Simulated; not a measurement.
**PbSe (Clausthalite) (100): surface energy and levels**

This session takes PbSe (Clausthalite) and sets out to compute energy, relaxation and work function or band edges of the (100) face.

Program: an electronic-structure code. Level of theory: DFT LDA, scalar-relativistic, plane waves, PAW. These are calculated values, not measurements.

1 further run of the same task is left out (set aside as unsound or not needed).

**1. The structure to begin with**

It takes space group Fm-3m (No. 225, cubic). Conventional cell: a = 6.043 Å, b = 6.043 Å, c = 6.043 Å, α = 90.00°, β = 90.00°, γ = 90.00°. Around Pb (site symmetry m-3m) lie 6 Se at 3.02 Å. Se (site symmetry m-3m) has 6 Pb at 3.02 Å as nearest neighbours.

Coordinates:

```
CELL_PARAMETERS angstrom
0.00000 3.02147 3.02147
3.02147 0.00000 3.02147
3.02147 3.02147 0.00000
ATOMIC_POSITIONS crystal
Pb 0.00000 0.00000 0.00000
Se 0.50000 0.50000 0.50000
```

This cell was relaxed beforehand with the same method: volume 27.58 Å³/atom, gap on the mesh 0.05 eV.

**2. The bulk's band edges**

Input file input.yaml:

```yaml
crystal:
  lattice:
    - [0.0, 3.021465085, 3.021465085]
    - [3.021465085, 0.0, 3.021465085]
    - [3.021465085, 3.021465085, 0.0]
  atoms:
    - { symbol: Pb, position: [0.0, 0.0, 0.0] }
    - { symbol: Se, position: [0.5, 0.5, 0.5] }
basis:
  ecutwfc: 420
kpoints:
  mp_grid: { grid: [10, 10, 10] }
  band_path: { path: [VBM, CBM], npoints: 2 }
hamiltonian:
  xc: lda
scf:
  occupations: { method: gaussian, width: 0.01 }
output:
  forces: true
  stress: true
  eigenvalues: true
```

On the command line:

```console
$ dft run input.yaml --threads 1 --pin off --max-ram 2560MiB --backend cpu --events-out ev --progress --plain --runs-dir out
```

Standard output, shortened:

```text
Warning: RAYON_NUM_THREADS=1 ignored (pool sized by the plan → 1); use --threads N
[...]
Pseudopotentials: kind: paw
Pseudopotential: Pb, paw, valence charge 14, recommended cutoff 420 eV (normal), Pb.paw
Pseudopotential: Se, paw, valence charge 16, recommended cutoff 420 eV (normal), Se.paw
Functional definition: SPW92
[...]
Crystal: 2 atoms, lattice volume = 55.167 Å³
Basis set: ecut = 420 eV, 1067 PW (Γ)
Bands: 19, of which v1, the nominal top of the filled ones, is band 15 counted from 1 (14 counted from 0)
Symmetry: 48 space group operations
Space group: Fm-3m (ITA 225), of the structure as read, at distance tolerance 3.8e-5 Å
k-points: 47 of 1000
[...]
SCF iter   1: F=—  HF=-16986.659734 eV  |F-HF|=—  |Δ(HF+E_count)|=         —  Δρ=4.28e-3  dr2=6.70e-3  ethr=1.77e-3  ⟨swp⟩=6.3  Hψ=4322  notcnv=0
[...]
SCF iter   6: F=-16986.656364 eV  HF=-16986.656364 eV  |F-HF|=4.00e-8  |Δ(HF+E_count)|=   4.27e-7  Δρ=8.82e-6  dr2=5.11e-8  ethr=3.33e-10  ⟨swp⟩=5.8  Hψ=4165  notcnv=0
[...]
NSCF: frozen V_eff on 16 k-points
NSCF: frozen V_eff on 16 k-points
NSCF: frozen V_eff on 16 k-points
NSCF: frozen V_eff on 12 k-points
NSCF: frozen V_eff on 6 k-points
NSCF: frozen V_eff on 3 k-points
NSCF: frozen V_eff on 6 k-points
NSCF: frozen V_eff on 3 k-points
NSCF: frozen V_eff on 3 k-points
NSCF: frozen V_eff on 3 k-points
NSCF: frozen V_eff on 3 k-points
SCF converged after 6 iterations
Free energy (F): -16986.656364 eV
[...]
E sigma→0 (E₀):  -16986.656364 eV
Entropy (-TS):   -0.000000 eV (-0.000 meV/atom)
Fermi energy:    9.365114 eV
[...]
--- Forces (eV/Å), atoms counted from 1 ---
  atom   1  Pb    -0.00000000    -0.00000000    -0.00000000
  atom   2  Se     0.00000000    -0.00000000     0.00000000
[...]
--- Stress (GPa, compression-positive) ---
       -0.028762      -0.000000       0.000000
       -0.000000      -0.028762      -0.000000
        0.000000       0.000000      -0.028762
  P = ⅓ Tr σ = -0.0288 GPa (-0.288 kbar)
--- Band table (eV; the first three rows and the last of 47) ---
  k-point 0: bands = ["-38.2336", "-38.2336", "-38.2308", "-38.2308", "-38.2308", "-7.4858", "-7.4858", "-7.4816", "-7.4816", "-7.4816", "-4.6466", "2.9448", "7.2878", "7.2878", "7.2878", "14.0080", "14.0080", "14.0080", "15.7487"]
[...]
```

Run time: 6.5 s. Hardware: 1 thread of Intel Xeon at 2.70GHz, shared host; peak memory 0.37 GiB.

It gives the reference energy and the valence top over the mean potential, needed to line up the bands later. Its energy with the smearing taken to zero: -8493.3282 eV/atom.

**3. Cutting the (100) slab**

Planes are indexed in the bulk's conventional cell (Fm-3m (No. 225)), a = 6.043 Å, b = 6.043 Å, c = 6.043 Å, α = 90.00°, β = 90.00°, γ = 90.00°.

Cut from the relaxed bulk: a (100) slab, 12.1 Å thick as cut, with 15 Å of vacuum; its outer planes are PbSe (top) and PbSe (bottom).

The slab as cut. Layers, bottom to top:

```
plane  atoms per cell  height over the lowest (Å)
    1            PbSe                        0.00
    2            PbSe                        3.02
    3            PbSe                        6.04
    4            PbSe                        9.06
    5            PbSe                       12.09
```

**4. Single point on the unrelaxed (100) slab**

A dipole layer in the vacuum cancels the field that periodic copies would set up if the slab's two faces differ.

Input file input.yaml:

```yaml
crystal:
  lattice:
    - [4.2729969014, 0.0, 0.0]
    - [0.0, 4.2729969014, 0.0]
    - [0.0, 0.0, 27.08586034]
  atoms:
    - { symbol: Pb, position: [0.5, 0.5, 0.2768972411] }
    - { symbol: Se, position: [0.0, 0.0, 0.2768972411] }
    - { symbol: Pb, position: [0.0, 0.0, 0.3884486205] }
    - { symbol: Se, position: [0.5, 0.5, 0.3884486205] }
    - { symbol: Pb, position: [0.5, 0.5, 0.5] }
    - { symbol: Se, position: [0.0, 0.0, 0.5] }
    - { symbol: Pb, position: [0.0, 0.0, 0.6115513795] }
    - { symbol: Se, position: [0.5, 0.5, 0.6115513795] }
    - { symbol: Pb, position: [0.5, 0.5, 0.7231027589] }
    - { symbol: Se, position: [0.0, 0.0, 0.7231027589] }
basis:
  ecutwfc: 420
kpoints:
  mp_grid: { grid: [8, 8, 1] }
hamiltonian:
  xc: lda
scf:
  occupations: { method: gaussian, width: 0.05 }
output:
  forces: true
  stress: true
  eigenvalues: true
  write_density: true
  write_potential: true
  elf: true
  volumetric_format: npy
efield:
  axis: 3
  dipole_correction: true
```

On the command line:

```console
$ dft run input.yaml --threads 1 --pin off --max-ram 2560MiB --backend cpu --events-out ev --progress --plain --runs-dir out
```

Standard output, shortened:

```text
Warning: RAYON_NUM_THREADS=1 ignored (pool sized by the plan → 1); use --threads N
[...]
[... 4 set-up lines as earlier in the session ...]
[...]
Crystal: 10 atoms, lattice volume = 494.547 Å³
Basis set: ecut = 420 eV, 9635 PW (Γ)
Bands: 90, of which v1, the nominal top of the filled ones, is band 75 counted from 1 (74 counted from 0)
Symmetry: 8 space group operations
k-points: 15 of 64
[...]
SCF iter   1: F=—  HF=-84932.437178 eV  |F-HF|=—  |Δ(HF+E_count)|=         —  Δρ=3.40e-3  dr2=6.37e-2  ethr=1.77e-3  p=0.000 e·Å  D=2.09e-13 V/Å  ΔV_dip=-0.00 eV  dr2_dipole=1.53e-8  V_vac-E_F(+/−)=4.36/4.36 eV  ⟨swp⟩=8.4  Hψ=6096  notcnv=0  defer=12
[...]
WARN: The output density's exchange-correlation potential varies sharply where the density is thin. Do not read a vacuum level from v_tot or v_xc, or from such a field of the output density. On a cell that repeats whose density bears no net charge and no dipole along the vacuum's axis use [...]
SCF converged after 9 iterations
Free energy (F): -84932.421109 eV
[...]
E sigma→0 (E₀):  -84932.421109 eV
Fermi energy:    3.327420 eV
Dipole field:    D = 0.000008 V/Å  (p = 0.000021 e·Å, saw-weighted, corrected)
Work function:   Φ+ = 4.2711 eV   Φ− = 4.2714 eV
Levels:          The Fermi level and band energies are counted from a zero that moves with the ramp; work functions are not
[...]
--- Forces (eV/Å), atoms counted from 1 ---
  atom   1  Pb    -0.00000000     0.00000000     0.40536351
  atom   2  Se     0.00000000     0.00000000     0.19537374
  atom   3  Pb    -0.00000000     0.00000000    -0.32794252
  atom   4  Se     0.00000000     0.00000000    -0.31531769
  atom   5  Pb     0.00000000     0.00000000    -0.00000372
  atom   6  Se    -0.00000000     0.00000000     0.00000762
  atom   7  Pb     0.00000000     0.00000000     0.32796027
  atom   8  Se    -0.00000000     0.00000000     0.31531184
[...]
--- Stress (GPa, compression-positive) ---
       -0.473968       0.000000      -0.000000
        0.000000      -0.473968       0.000000
       -0.000000       0.000000      -1.091208
  P = ⅓ Tr σ = -0.6797 GPa (-6.797 kbar)
--- Band table (eV; the first three rows and the last of 15) ---
[...]
```

It took 2 min on 1 thread of Intel Xeon at 2.70GHz, shared host; peak memory 0.86 GiB.

From the log: gap on the mesh 0.54 eV (a mesh can miss band crossings, so it may be none).

Density in a lattice plane of the grid's cell (edges 4.27 and 27.09 Å, at 0.000 of the third edge), which holds Se and Pb.

Ten even steps from '0' (0.00 e/Å³) to '9' (45.25 e/Å³):
```
000000
000000
000000
000000
000000
000000
000000
100000
000000
900000
000000
100000
000000
000000
000000
000000
000000
000000
000000
000000
```
Columns run along the first of these edges and rows up along the second, over one cell in 6 and 20 even steps from the bottom left corner. Atoms in the plane (fractional): Se at (0.00, 0.28), Pb at (0.00, 0.39), Se at (0.00, 0.50), Pb at (0.00, 0.61), Se at (0.00, 0.72).

ELF in the same plane.

Values, 12 rows by 6 columns:
```
0.00 0.00 0.00 0.00 0.00 0.00
0.07 0.04 0.01 0.00 0.01 0.04
0.81 0.79 0.39 0.04 0.39 0.79
0.32 0.24 0.07 0.02 0.07 0.24
0.38 0.40 0.14 0.04 0.14 0.40
0.10 0.76 0.51 0.06 0.51 0.76
0.38 0.40 0.14 0.04 0.14 0.40
0.32 0.24 0.07 0.02 0.07 0.24
0.81 0.79 0.39 0.04 0.39 0.79
0.07 0.04 0.01 0.00 0.01 0.04
0.00 0.00 0.00 0.00 0.00 0.00
0.00 0.00 0.00 0.00 0.00 0.00
```
Columns run along the first of these edges and rows up along the second, over one cell in 6 and 12 even steps from the bottom left corner. Atoms in the plane (fractional): Se at (0.00, 0.28), Pb at (0.00, 0.39), Se at (0.00, 0.50), Pb at (0.00, 0.61), Se at (0.00, 0.72).

Both are smooth fields of the valence electrons: close to the nuclei they are not physical.

Maxima of ELF outside the ion cores: 0.83 in the shell around Se, 0.9 Å from Se; 0.49 beside Pb, off the lines to its neighbours, 1.5 Å from Pb.

**5. Relaxing the (100) slab**

input.yaml: that of step 4 with these lines changed.

```diff
@@ -26,8 +26,7 @@
   forces: true
-  stress: true
   eigenvalues: true
-  write_density: true
-  write_potential: true
-  elf: true
-  volumetric_format: npy
+relax:
+  adjacent_minimum: "off"
+  f_tol: 0.02
+  max_steps: 60
 efield:
```

On the command line:

```console
$ dft run input.yaml --threads 1 --pin off --max-ram 2560MiB --backend cpu --events-out ev --progress --plain --runs-dir out
```

Standard output:

```text
Warning: RAYON_NUM_THREADS=1 ignored (pool sized by the plan → 1); use --threads N
Engine: dft, x86_64-unknown-linux-gnu
[... 4 set-up lines as earlier in the session ...]
  exchange = slater_x
  correlation = pw_c
Crystal: 10 atoms, lattice volume = 494.547 Å³
Basis set: ecut = 420 eV, 9635 PW (Γ)
Bands: 90, of which v1, the nominal top of the filled ones, is band 75 counted from 1 (74 counted from 0)
[... 1 set-up line as earlier in the session ...]
k-points: 15 of 64
Non-local potential: Pb, projectors of the file, l = 0: 2, l = 1: 2, l = 2: 2, l = 3: 2
Non-local potential: Se, projectors of the file, l = 0: 2, l = 1: 2, l = 2: 3, l = 3: 1
PAW form: soft (Blöchl's): semilocal exchange-correlation on the pseudo side does not see the compensation charge
PAW frozen core: Pb, regenerated for the run's functional, and the local potential with it (the file was generated under x = pbe(κ = 0.804, μ = 0.2195149727645171), c = pbe(β = 0.06672455060314922))
PAW frozen core: Se, regenerated for the run's functional, and the local potential with it (the file was generated under x = pbe(κ = 0.804, μ = 0.2195149727645171), c = pbe(β = 0.06672455060314922))
PAW one-centre angular grid: Pb, 590 points (default); XC on 64 Gauss nodes
PAW one-centre angular grid: Se, 590 points (default); XC on 64 Gauss nodes
Initial density: superposition of atomic densities (neutral atoms: chi_scale 0, normalization atom), corrected by the library's trained network
Initial wavefunctions: pseudopotential atomic-orbital guess
Functional: x = slater, c = lda
SCF iter   1: F=—  HF=-84932.437178 eV  |F-HF|=—  |Δ(HF+E_count)|=         —  Δρ=3.40e-3  dr2=6.37e-2  ethr=1.77e-3  p=0.000 e·Å  D=2.09e-13 V/Å  ΔV_dip=-0.00 eV  dr2_dipole=1.53e-8  V_vac-E_F(+/−)=4.36/4.36 eV  ⟨swp⟩=8.4  Hψ=6096  notcnv=0  defer=12
efield: sawtooth ramp at fractional position 0.9500 (placed from the atoms, in the widest stretch of the axis that holds none; the zero of the levels goes with the place), width 0.1000; the density the first Hamiltonian is built on has a dipole p = 0.000 e·Å; the dipole correction subtracts the counter field D = 2.09e-13 V/Å, which shifts the + side's vacuum level by -0.00 eV against the − side's; the planar-averaged density in the ramp window peaks in size at 1.6e-5 e/Å³
preconditioner: auto → Resta (q_TF=auto, 2.236 Å⁻¹)  ε∞=2.4  [insulator: Δε(μ)=0.521 eV  Ē_g=14.317 eV  σ=0.050 eV  W_gap=1.00  n_scr=106 (ndim 8)  ℏωp=16.7 eV  f_vac=0.424  D(μ)=0.00/eV (n_scr^D=0)  ε∞_Penn≈2.4  vacuum switching on, ρ_ref=1.5e-2 e/Å³]
SCF iter   2: F=—  HF=-84932.425782 eV  |F-HF|=—  |Δ(HF+E_count)|=   1.14e-2  Δρ=1.75e-3  dr2=3.78e-2  ethr=4.25e-5  p=-0.000 e·Å  D=-2.28e-5 V/Å  ΔV_dip=0.00 eV  dr2_dipole=2.07e-7  V_vac-E_F(+/−)=4.40/4.40 eV  ⟨swp⟩=2.3  Hψ=1956  notcnv=0  defer=123
SCF iter   3: F=—  HF=-84932.425091 eV  |F-HF|=—  |Δ(HF+E_count)|=   6.91e-4  Δρ=9.95e-4  dr2=3.89e-2  ethr=2.52e-5  p=0.000 e·Å  D=5.71e-5 V/Å  ΔV_dip=-0.00 eV  dr2_dipole=1.36e-6  V_vac-E_F(+/−)=4.22/4.23 eV  ⟨swp⟩=2.2  Hψ=1527  notcnv=0  defer=123
SCF iter   4: F=—  HF=-84932.421102 eV  |F-HF|=—  |Δ(HF+E_count)|=   3.99e-3  Δρ=3.19e-4  dr2=3.56e-4  ethr=2.52e-5  p=-0.000 e·Å  D=-7.04e-5 V/Å  ΔV_dip=0.00 eV  dr2_dipole=1.93e-6  V_vac-E_F(+/−)=4.29/4.29 eV  ⟨swp⟩=2.1  Hψ=1414  notcnv=0  defer=123
SCF iter   5: F=—  HF=-84932.421114 eV  |F-HF|=—  |Δ(HF+E_count)|=   1.19e-5  Δρ=9.56e-5  dr2=7.19e-5  ethr=2.38e-7  p=0.001 e·Å  D=2.90e-4 V/Å  ΔV_dip=-0.01 eV  dr2_dipole=3.36e-5  V_vac-E_F(+/−)=4.27/4.28 eV  ⟨swp⟩=2.0  Hψ=1862  notcnv=0  defer=131
SCF iter   6: F=—  HF=-84932.421162 eV  |F-HF|=—  |Δ(HF+E_count)|=   4.85e-5  Δρ=6.14e-5  dr2=4.62e-4  ethr=4.80e-8  p=-0.003 e·Å  D=-1.07e-3 V/Å  ΔV_dip=0.03 eV  dr2_dipole=4.61e-4  V_vac-E_F(+/−)=4.29/4.26 eV  ⟨swp⟩=2.3  Hψ=1947  notcnv=0  defer=131  recentre
iter 7 did not close the SCF: its close was put off until two iterations running show no level that it waits for move by more than its bar (scf_convergence_deferred on its scf_iter line)
SCF iter   7: F=-84932.421107 eV  HF=-84932.421109 eV  |F-HF|=1.46e-6  |Δ(HF+E_count)|=   5.33e-5  Δρ=1.96e-5  dr2=2.35e-6  ethr=6.67e-9  p=0.000 e·Å  D=4.62e-5 V/Å  ΔV_dip=-0.00 eV  dr2_dipole=8.66e-7  V_vac-E_F(+/−)=4.27/4.27 eV  ⟨swp⟩=10.8  Hψ=7183  notcnv=0
SCF iter   8: F=-84932.421109 eV  HF=-84932.421109 eV  |F-HF|=2.28e-7  |Δ(HF+E_count)|=   2.91e-7  Δρ=1.01e-5  dr2=3.41e-7  ethr=1.57e-9  p=-0.000 e·Å  D=-1.27e-6 V/Å  ΔV_dip=0.00 eV  dr2_dipole=8.66e-10  V_vac-E_F(+/−)=4.27/4.27 eV  ⟨swp⟩=3.1  Hψ=4220  notcnv=0
SCF 1 converged in 8 iterations: F = -84932.421109 eV  dr2 = 3.41e-7
relax step   1: F+E_penalty+E_count = -84932.42110944 eV  Δ(F+E_penalty+E_count) = +0.000e0 eV  max|allowed force component| = 4.054e-1 eV/Å  Δτ_max = 0.0000 Å  (8 SCF iters, dr2 threshold 1.00e-5 eV, accepted)
[... 14 lines left out ...]
relax step   2: F+E_penalty+E_count = -84932.50724535 eV  Δ(F+E_penalty+E_count) = -8.614e-2 eV  max|allowed force component| = 2.384e-1 eV/Å  Δτ_max = 0.1930 Å  (8 SCF iters, dr2 threshold 1.03e-5 eV, accepted)
[... 10 lines left out ...]
relax step   3: F+E_penalty+E_count = -84932.52275533 eV  Δ(F+E_penalty+E_count) = -1.551e-2 eV  max|allowed force component| = 2.910e-2 eV/Å  Δτ_max = 0.0759 Å  (7 SCF iters, dr2 threshold 3.55e-6 eV, accepted)
[... 10 lines left out ...]
relax step   4: F+E_penalty+E_count = -84932.52300582 eV  Δ(F+E_penalty+E_count) = -2.505e-4 eV  max|allowed force component| = 1.386e-2 eV/Å  Δτ_max = 0.0112 Å  (7 SCF iters, accepted)
SCF converged after 7 iterations
Free energy (F): -84932.523006 eV
Harris-Foulkes:  -84932.523006 eV  (|F-HF|=1.10e-8)
Internal energy: -84932.523006 eV  (E = F + TS)
E sigma→0 (E₀):  -84932.523006 eV
Fermi energy:    3.294673 eV
Dipole field:    D = -0.000543 V/Å  (p = -0.001484 e·Å, saw-weighted, corrected)
Work function:   Φ+ = 4.3609 eV   Φ− = 4.3462 eV
Levels:          The Fermi level and band energies are counted from a zero that moves with the ramp; work functions are not
--- Per-component energies (eV) ---
  E_band       = -3014.076679
  E_kinetic    = 2040.004163
  E_local      = -122353.759151  (includes V_loc(G=0)·N_el)
  E_nonlocal   = -1176.133524
  E_hartree    = 60119.850192
  E_xc         = -1617.922885
  E_vxc        = -1164.881372  (∫ρ·V_xc dr)
  E_paw        = -59637.994901  (= ΣΔE_a)
  E_vpaw       = -599.026380  (= ΣTr[D̂ρ^β])
  E_aug_tail   = -0.002709  (compensation charges beyond the density's cutoff)
  E_efield     = 0.000000  (sawtooth field / dipole correction)
  E_vefield    = 0.000004  (∫n·V_field dr)
  E_ewald      = 37682.737565
  E_core_change = 10.698243  (= ΣΔE_core)
  E_smearing   = -0.000000  (= −TS)
  E_closure    = -0.000000  (closes the sum)
  Σ components = -84932.523006   (vs F -84932.523006, Δ=0.00e0)
--- Forces (eV/Å), atoms counted from 1 ---
  atom   1  Pb     0.00000000     0.00000000    -0.00051137
  atom   2  Se     0.00000000     0.00000000    -0.00539766
  atom   3  Pb    -0.00000000     0.00000000    -0.00076062
  atom   4  Se    -0.00000000     0.00000000    -0.00056232
  atom   5  Pb    -0.00000000     0.00000000     0.01204343
  atom   6  Se    -0.00000000     0.00000000    -0.01081590
  atom   7  Pb     0.00000000     0.00000000     0.01385452
  atom   8  Se     0.00000000     0.00000000    -0.01125683
  atom   9  Pb    -0.00000000     0.00000000     0.00293858
  atom  10  Se     0.00000000     0.00000000     0.00045665
  max |Σ_I F_I| component: 1.15e-5 eV/Å
--- Band table (eV; the first three rows and the last of 15) ---
  k-point 0: bands = ["-44.4964", "-44.4872", "-44.4872", "-44.4831", "-44.4740", "-44.4740", "-44.4728", "-44.4701", "-44.4597", "-44.4569", "-44.2622", "-44.2593", "-44.2510", "-44.2510", "-44.2510", "-44.0625", "-44.0596", "-44.0473", "-44.0444", "-44.0414", "-44.0414", "-44.0380", "-44.0263", "-44.0263", "-44.0230", "-13.7839", "-13.7398", "-13.7202", "-13.6670", "-13.6540", "-13.6540", "-13.6482", "-13.6098", "-13.6098", "-13.6029", "-13.5952", "-13.5952", "-13.5881", "-13.5837", "-13.5689", "-13.5475", "-13.5356", "-13.5316", "-13.5194", "-13.5140", "-13.5017", "-13.4656", "-13.4656", "-13.4536", "-13.4536", "-10.7103", "-10.5189", "-9.9043", "-9.3786", "-9.1729", "-4.4850", "-4.4153", "-4.2605", "-3.6608", "-3.2704", "-1.5898", "-0.3844", "-0.1933", "-0.1933", "0.0272", "0.0272", "0.5653", "0.5653", "1.0030", "1.0030", "1.1652", "1.1652", "1.3573", "1.5698", "2.2243", "4.8778", "5.5101", "6.2219", "6.7953", "7.0909", "7.2829", "7.5717", "7.7414", "7.8225", "7.8225", "7.8425", "7.8425", "7.9657", "8.0741", "8.0741"]
[... 3 lines left out ...]
--- Relaxed structure (4 steps of the walk, 4 accepted, 0 SCFs on fresh bases) ---
  F+E_penalty+E_count = -84932.52300582 eV   max|allowed force component| = 1.386e-2 eV/Å
  atoms:
    - { symbol: Pb, position: [0.5, 0.5, 0.28162028720099863] }
    - { symbol: Se, position: [1.6687465253606317e-36, 0.0, 0.2795238154678372] }
    - { symbol: Pb, position: [2.3509904064840026e-36, 0.0, 0.3865203725718257] }
    - { symbol: Se, position: [0.5, 0.5, 0.38737439786187927] }
    - { symbol: Pb, position: [0.5, 0.5, 0.4999144365045756] }
    - { symbol: Se, position: [9.837516608456345e-37, 0.0, 0.5000781124068298] }
    - { symbol: Pb, position: [-1.0822368662658631e-36, 0.0, 0.6134550719785472] }
    - { symbol: Se, position: [0.5, 0.5, 0.6126416782686079] }
    - { symbol: Pb, position: [0.5, 0.5, 0.7183663171801468] }
    - { symbol: Se, position: [-5.329755222937171e-36, 0.0, 0.7205055105587519] }
```

It took 6.2 min on 1 thread of Intel Xeon at 2.70GHz, shared host; peak memory 0.89 GiB.

Step by step:

| step | energy from step 1 (eV/cell) | largest force component (eV/Å) |
| --- | --- | --- |
| 1 | 0.0000 | 0.4054 |
| 2 | -0.0861 | 0.2384 |
| 3 | -0.1016 | 0.0291 |
| 4 | -0.1019 | 0.0139 |

Step 1 is the start.

From the log: gap on the mesh 0.57 eV (a mesh can miss band crossings, so it may be none).

Plane-averaged electrostatic potential energy of an electron across the slab, counted from the valence-band top:

(z (Å), V (eV)): (1.69, 4.63), (2.26, 4.63), (2.54, 4.63), (3.10, 4.63), (3.67, 4.63), (4.23, 4.63), (4.51, 4.62), (5.08, 4.58), (5.64, 4.39), (5.93, 4.10), (6.49, 2.07), (7.05, -6.26), (7.62, -9.04), (7.90, -8.57), (8.46, -1.54), (9.03, 2.50), (9.31, 1.84), (9.88, -6.02), (10.44, -9.22), (11.00, -6.87), (11.29, -2.41), (11.85, 2.80), (12.41, 1.80), (12.70, -1.72), (13.26, -8.68), (13.83, -8.67), (14.39, -1.70), (14.67, 1.81), (15.24, 2.81), (15.80, -2.41), (16.08, -6.86), (16.65, -9.21), (17.21, -6.00), (17.78, 1.85), (18.06, 2.51), (18.62, -1.52), (19.19, -8.55), (19.47, -9.02), (20.03, -6.24), (20.60, 2.08), (21.16, 4.12), (21.44, 4.41), (22.01, 4.60), (22.57, 4.64), (22.85, 4.64), (23.42, 4.65), (23.98, 4.65), (24.55, 4.65), (24.83, 4.65), (25.39, 4.65)

**6. Surface energy and levels of (100)**

γ = (E_slab − N E_bulk) / (2A); here N = 10 and A = 18.26 Å².

|  | as cut | relaxed |
| --- | --- | --- |
| surface energy, mean of both faces | 0.38 J/m² | 0.33 J/m² |
| gap of the slab on the mesh | 0.54 eV | 0.57 eV |
| bulk valence top under the vacuum level | 4.39 eV | 4.40 eV |
| bulk conduction bottom under the vacuum level | 4.33 eV | 4.35 eV |
| dipole along +c (e·Å/cell) | 0.000 | -0.001 |

The bulk's band edges are placed through the mean potential in the slab's middle.

Spacings of the planes, from the bottom up:

```
plane  atoms  spacing to the next, as cut (Å)  relaxed (Å)  change (%)  rumpling (Å)
    1   PbSe                            3.021        2.881        -4.6         0.057
    2   PbSe                            3.021        3.062        +1.3         0.023
    3   PbSe                            3.021        3.062        +1.3         0.004
    4   PbSe                            3.021        2.882        -4.6         0.022
    5   PbSe                                                                   0.058
```

**7. Summary of results**

| quantity | value |
| --- | --- |
| surface energy, (100), cut with PbSe on top | 0.33 J/m² |
| bulk valence top under the vacuum level, (100), cut with PbSe on top | 4.40 eV |

**Reading.** The outermost spacing of (100) contracts by 4.6 %, and relaxation gains 0.045 J/m² a face. A small gap on a finite set of k points may hide a crossing between them. Spin-orbit coupling is left out, which matters for the bands of Pb.
